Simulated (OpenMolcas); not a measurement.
# Pm²⁺ among point charges: CASSCF levels and susceptibility

How does a field of 8 point charges split the states of Pm²⁺, and what χT follows?

Method: state-averaged CASSCF, spin-orbit coupling by RASSI with atomic mean-field integrals. Code: OpenMolcas 26.06.

## 1. The atom as given

* Species: Pm²⁺ (promethium, Z = 61, 59 electrons)
* Basis: ANO-RCC-VDZP [7s6p4d2f1g], 68 functions
* Scalar Hamiltonian: DKH2, point nucleus
* Inactive shells: 1s 2s 2p 3s 3p 3d 4s 4p 4d 5s 5p
* Active space: 5 electrons in 7 orbitals (4f)
* Some configurations of this space: 4f⁵
* Orbitals: optimised for the highest spin of each parity, averaged over all roots

Outer shells as boxes (Hund's rule):

4f5
```
4f [↑ ][↑ ][↑ ][↑ ][↑ ][  ][  ]
```

The ion sits among 8 point charges of -0.5 e arranged as a cube (Oh), 3.17 Å from the ion.

Each step is its own input file, run in one work folder so that later steps find the files of earlier ones. Labels, J, g values, rates, χT and fits are worked out afterwards by a script from the matrices that RASSI stores. The input lists half of the charges; inversion (Group=XYZ) makes the rest.

## 2. One- and two-electron integrals

a.inp

```
&GATEWAY
Coord
1

Pm 0.0 0.0 0.0
Basis=ANO-RCC-VDZP
Group=XYZ
NoMove
AngMom=0.0 0.0 0.0
AMFI
XField
4 Angstrom 0
1.830200 1.830200 1.830200 -0.500000
1.830200 1.830200 -1.830200 -0.500000
1.830200 -1.830200 1.830200 -0.500000
1.830200 -1.830200 -1.830200 -0.500000
&SEWARD
```

Started as:

```bash
$ OMP_NUM_THREADS=1 MOLCAS_MEM=2252 MOLCAS_PROJECT=a pymolcas a.inp > a.log
```

Standard output:

```text
Basis set label: PM.ANO-RCC...7S6P4D2F1G.

      Electronic valence basis set:
      ------------------
      Associated Effective Charge  61.000000 au
      Associated Actual Charge     61.000000 au
      Nuclear Model: Point charge

      Shell  nPrim  nBasis  Cartesian Spherical Contaminant
         s      25       7        X
         p      22       6        X
         d      15       4                 X
         f      11       2                 X
         g       4       1                 X
                  Relativistic Douglas-Kroll-Hess integrals:
                    - DKH order of Hamiltonian: 2
                    - DKH order of Properties : 0
                  Atomic mean-field integrals
```

## 3. CASSCF: sextets of odd parity, 21 roots

a.inp

```
&RASSCF
FileOrb=start.orb
Symmetry=2
Spin=6
nActEl=5 0 0
Inactive=15 12
Ras2=0 7
CIRoot=21 21 1
SDav=21
CIMx=300
Iter=120 100
PrWF=0.3
OrbListing=Nothing
MaxOrb=0
>>> COPY $Project.JobIph JOB001
```

Started as:

```bash
$ OMP_NUM_THREADS=1 MOLCAS_MEM=2252 MOLCAS_PROJECT=a pymolcas a.inp > a.log
```

start.orb holds the contracted functions of the basis, ordered by shell, or the orbitals of the step before.

Standard output, shortened:

```text
[...]
      Number of active orbitals                  7
[...]
      Spin quantum number                      2.5
[...]
      Active orbitals                            0   7
[...]
      Number of CSFs                            21
      Number of root(s) required                21
[...]
      Convergence after  9 iterations
[...]
      Natural orbitals and occupation numbers for root  1
      sym 2:   0.835622   0.328756   0.328756   0.835622   1.000000   0.835622   0.835622
      Natural orbitals and occupation numbers for root  2
      sym 2:   0.835621   0.328756   0.835621   0.328756   0.835624   1.000000   0.835624
      Natural orbitals and occupation numbers for root  3
      sym 2:   1.000000   0.328756   0.835621   0.835624   0.835624   0.835621   0.328756
::    RASSCF root number  1 Total energy: -10012.96671829
::    RASSCF root number  2 Total energy: -10012.96671829
::    RASSCF root number  3 Total energy: -10012.96671829
[...]
::    RASSCF root number 18 Total energy: -10012.93922047
::    RASSCF root number 19 Total energy: -10012.83891150
::    RASSCF root number 20 Total energy: -10012.83891150
::    RASSCF root number 21 Total energy: -10012.83891150
```

## 4. CASSCF: quartets of odd parity, 162 roots

a.inp

```
&RASSCF
FileOrb=start.orb
Symmetry=2
Spin=4
nActEl=5 0 0
Inactive=15 12
Ras2=0 7
CIRoot=162 162 1
SDav=224
CIMx=300
Iter=120 100
PrWF=0.3
OrbListing=Nothing
MaxOrb=0
CIOnly
>>> COPY $Project.JobIph JOB002
```

Standard output, shortened:

```text
[...]
      Number of active orbitals                  7
[...]
      Spin quantum number                      1.5
[...]
      Active orbitals                            0   7
[...]
      Number of CSFs                           224
      Number of root(s) required               162
[...]
      Natural orbitals and occupation numbers for root  1
      sym 2:   0.737276   0.518979   0.872141   0.870559   0.698561   0.651515   0.650968
      Natural orbitals and occupation numbers for root  2
      sym 2:   0.655210   0.518979   0.889203   0.807284   0.662307   0.656407   0.810610
      Natural orbitals and occupation numbers for root  3
      sym 2:   0.673360   0.513793   0.827309   0.926135   0.800061   0.606052   0.653290
::    RASSCF root number  1 Total energy: -10012.87631787
::    RASSCF root number  2 Total energy: -10012.87631787
::    RASSCF root number  3 Total energy: -10012.87630876
[...]
::    RASSCF root number 27 Total energy: -10012.87468963
::    RASSCF root number 28 Total energy: -10012.87468963
::    RASSCF root number 29 Total energy: -10012.87467535
::    RASSCF root number 30 Total energy: -10012.87467535
```

CIOnly: the orbitals of an earlier block are kept, and only the CI is solved.

## 5. Reference wave functions, doublets of odd parity, 162 roots

a.inp

```
&RASSCF
FileOrb=start.orb
Symmetry=2
Spin=2
nActEl=5 0 0
Inactive=15 12
Ras2=0 7
CIRoot=162 162 1
SDav=490
CIMx=300
Iter=120 100
PrWF=0.3
OrbListing=Nothing
MaxOrb=0
CIOnly
>>> COPY $Project.JobIph JOB003
```

Standard output, shortened:

```text
[...]
      Number of active orbitals                  7
[...]
      Spin quantum number                      0.5
[...]
      Active orbitals                            0   7
[...]
      Number of CSFs                           490
      Number of root(s) required               162
[...]
      Natural orbitals and occupation numbers for root  1
      sym 2:   0.705514   0.455337   0.809374   0.809374   0.705514   0.705514   0.809374
      Natural orbitals and occupation numbers for root  2
      sym 2:   0.628501   0.497847   0.612542   1.043074   0.795028   0.661754   0.761254
      Natural orbitals and occupation numbers for root  3
      sym 2:   0.653394   0.600825   1.080245   0.773870   0.781253   0.603516   0.506898
::    RASSCF root number  1 Total energy: -10012.83100074
::    RASSCF root number  2 Total energy: -10012.83098571
::    RASSCF root number  3 Total energy: -10012.83098571
[...]
::    RASSCF root number 27 Total energy: -10012.82469603
::    RASSCF root number 28 Total energy: -10012.82466128
::    RASSCF root number 29 Total energy: -10012.82466128
::    RASSCF root number 30 Total energy: -10012.82462022
```

CIOnly: the orbitals of an earlier block are kept, and only the CI is solved.

## 6. RASSI: spin-orbit coupling between the states

a.inp

```
&RASSI
NrOfJobIphs=3 21 108 40
1 2 3 4 5 6 7 8 9 10 11 12 13 14 15 16 17 18 19 20 21
1 2 3 4 5 6 7 8 9 10 11 12 13 14 15 16 17 18 19 20 21 22 23 24 25 26 27
28 29 30 31 32 33 34 35 36 37 38 39 40 41 42 43 44 45 46 47 48 49 50 51
52 53 54 55 56 57 58 59 60 61 62 63 64 65 66 67 68 69 70 71 72 73 74 75
76 77 78 79 80 81 82 83 84 85 86 87 88 89 90 91 92 93 94 95 96 97 98 99
100 101 102 103 104 105 106 107 108
1 2 3 4 5 6 7 8 9 10 11 12 13 14 15 16 17 18 19 20 21 22 23 24 25 26 27
28 29 30 31 32 33 34 35 36 37 38 39 40
IphNames
JOB001
JOB002
JOB003
EJob
SpinOrbit
DIPRint=1.0
SOCoupling=1000.0
Subsets=2
Property=9
'ANGMOM' 1 'ANGMOM' 2 'ANGMOM' 3 'MLTPL  1' 1 'MLTPL  1' 2 'MLTPL  1' 3
'AMFI' 1 'AMFI' 2 'AMFI' 3
SOProperty=3
'ANGMOM' 1 'ANGMOM' 2 'ANGMOM' 3
```

Standard output, shortened:

```text
SPIN-FREE ENERGIES:
  (Shifted by EMIN (a.u.) =     -10012.9667182908)
 SF State       Relative EMIN(au)   Rel lowest level(eV)    D:o, cm**(-1)      L_eff
     1             0.0000000000        0.0000000000              0.0000         5.0
     2             0.0000000000        0.0000000000              0.0000         5.0
     3             0.0000000000        0.0000000000              0.0000         5.0
     4             0.0000035631        0.0000969564              0.7820         5.0
     5             0.0000035631        0.0000969564              0.7820         5.0
     6             0.0000035631        0.0000969564              0.7820         5.0
     7             0.0001758576        0.0047853291             38.5963         5.0
     8             0.0001758576        0.0047853291             38.5963         5.0
     9             0.0001881690        0.0051203380             41.2983         5.0
    10             0.0001881690        0.0051203380             41.2983         5.0
[...]
Eigenvalues of complex Hamiltonian:
   -----------------------------------
  (Shifted by EMIN (a.u.) =     -10012.9667182908)
 SO State       Relative EMIN(au)   Rel lowest level(eV)    D:o, cm**(-1)     J-value
     1            -0.0158325287        0.0000000004              0.0000         2.2
     2            -0.0158325287        0.0000000000              0.0000         1.7
     3            -0.0158325287        0.0000000004              0.0000         2.2
     4            -0.0158325287        0.0000000000              0.0000         1.7
     5            -0.0157615022        0.0019327303             15.5885         2.0
     6            -0.0157615022        0.0019327303             15.5885         2.0
     7            -0.0120625901        0.1025852551            827.4059         2.8
     8            -0.0120625901        0.1025852551            827.4059         2.8
     9            -0.0120379570        0.1032555556            832.8122         2.8
    10            -0.0120379570        0.1032555556            832.8122         2.8
    11            -0.0120201264        0.1037407502            836.7256         2.6
[...]
```

These steps: 68 s of run time, 1 thread, shared host.

States without spin-orbit coupling:

| state | degeneracy | E (cm-1) | free-ion L (%) |
| --- | --- | --- | --- |
| 6T2 | 3 | 0 | H (100) |
| 6T1 | 3 | 1 | H (100) |
| 6E | 2 | 39 | H (100) |
| 6T1 | 3 | 41 | H (100) |
| 6T1 | 3 | 6023 | F (100) |
| 6T2 | 3 | 6025 | F (100) |
| 6A2 | 1 | 6035 | F (100) |
| 4E | 2 | 19841 | I (100) |
| 4T2 | 3 | 19843 | I (100) |
| 4A2 | 1 | 19849 | I (99) |
| 4T2 | 3 | 19876 | I (100) |
| 4T1 | 3 | 19884 | I (100) |
| 4A1 | 1 | 19890 | I (100) |
| 4T1 | 3 | 20085 | F (99) |
| 4T2 | 3 | 20097 | F (99) |
| 4A2 | 1 | 20103 | F (98) |
| 4T1 | 3 | 20173 | M (100) |
| 4T2 | 3 | 20175 | M (100) |
| 4E | 2 | 20198 | M (100) |
| 4T1 | 3 | 20201 | M (100) |
| 4A1 | 1 | 20219 | M (100) |
| 4T1 | 3 | 20225 | M (100) |
| 4T2 | 3 | 20229 | M (99) |
| 4A2 | 1 | 20232 | M (99) |

With spin-orbit coupling:

```csv
E (cm-1),Degeneracy,Label,2S+1,J,abs mJ (%),g
0.0,4,Γ8,6,2.50,1/2 (50),
15.6,2,Γ7,6,2.50,3/2 (83),0.56 0.56 0.56
827.4,2,Γ7,6,3.50,5/2 (75),2.56 2.56 2.56
832.8,2,Γ6,6,3.50,1/2 (58),1.90 1.90 1.90
836.7,4,Γ8,6,3.50,3/2 (37),
1828,4,Γ8,6,4.50,7/2 (48),
1832,2,Γ6,6,4.50,1/2 (58),3.90 3.90 3.90
1836,4,Γ8,6,4.50,3/2 (31),
2958,4,Γ8,6,5.50,9/2 (27),
2961,2,Γ6,6,5.50,7/2 (73),4.42 4.42 4.42
2961,4,Γ8,6,5.50,5/2 (33),
2964,2,Γ7,6,5.50,3/2 (46),4.40 4.40 4.40
4175,4,Γ8,6,6.50,1/2 (43),
4177,2,Γ7,6,6.50,3/2 (59),0.77 0.77 0.77
4184,2,Γ7,6,6.50,5/2 (60),0.06 0.06 0.06
4187,4,Γ8,6,6.50,7/2 (37),
4189,2,Γ6,6,6.50,9/2 (69),6.42 6.42 6.42
5453,4,Γ8,6,7.50,15/2 (33),
5453,2,Γ6,6,7.50,1/2 (52),6.65 6.65 6.65
5477,2,Γ7,6,7.50,13/2 (40),7.55 7.55 7.55
5480,4,Γ8,6,7.50,7/2 (33),
5487,4,Γ8,6,7.50,11/2 (44),
7103,2,Γ6,6,0.50,1/2 (100),0.66 0.66 0.66
7343,4,Γ8,6,1.50,1/2 (50),
```

The table of states holds 24 of 63 computed; the rest, higher up, is left out. Principal g values are given for doublets only; a zero marks a field direction without first-order Zeeman splitting.

Powder χT (cm³ K/mol): 0.06 at 2 K, 0.07 at 5 K, 0.09 at 10 K, 0.10 at 20 K, 0.14 at 50 K, 0.18 at 100 K, 0.23 at 150 K, 0.27 at 200 K, 0.33 at 250 K, 0.39 at 300 K.

Stevens parameters of the J = 5/2 multiplet, 16 cm⁻¹ wide (cm⁻¹): B40 = -4.329e-02, B44 = -2.166e-01.

Orbitals of the lowest block (energies include the constant potential of the surroundings):

| shell | space | energy (hartree) | mean occupation | ⟨r²⟩ (bohr²) |
| --- | --- | --- | --- | --- |
| 1s | inactive | -1666.5890 | 2.000 | 0.000698 |
| 2s | inactive | -275.1082 | 2.000 | 0.0115 |
| 2p | inactive | -245.8973 | 6.000 | 0.00920 |
| 3s | inactive | -61.5964 | 2.000 | 0.0769 |
| 3p | inactive | -52.1695 | 6.000 | 0.0769 |
| 3d | inactive | -39.0301 | 10.000 | 0.0653 |
| 4s | inactive | -12.8524 | 2.000 | 0.397 |
| 4p | inactive | -9.6504 | 6.000 | 0.448 |
| 4d | inactive | -4.9650 | 10.000 | 0.554 |
| 4f | RAS2 |  | 5.000 | 1.19 |
| 5s | inactive | -1.6983 | 2.000 | 2.43 |
| 5p | inactive | -0.8374 | 6.000 | 3.28 |

## 7. What came out

| quantity | value |
| --- | --- |
| method | CASSCF |
| spin-free ground state | 6T2, 3-fold in its orbital part |
| first state of the same spin within the active space | 6T1 at 0.782 cm⁻¹ |
| lowest level | 4-fold Γ8 |
| next level | 15.6 cm⁻¹ |
| χT at 300 K | 0.39 cm³ K/mol |
| effective moment at 300 K | 1.76 μB |

The spin-free ground state (6T2) comes to 100 % from free-ion H terms and keeps the highest spin of the shell. The quartets, doublets rest on orbitals optimised for another spin in at least one step, which raises them against the optimised states. Not all states of the active space went into the spin-orbit step. High states of lower spin are left out of the spin-orbit mixing, and CASSCF puts spin-flip levels too high. Point charges carry no covalency, so the field is a model and not that of real ligands.

The OpenMolcas run behind this needed 68 s of wall time on one thread (processor not recorded).
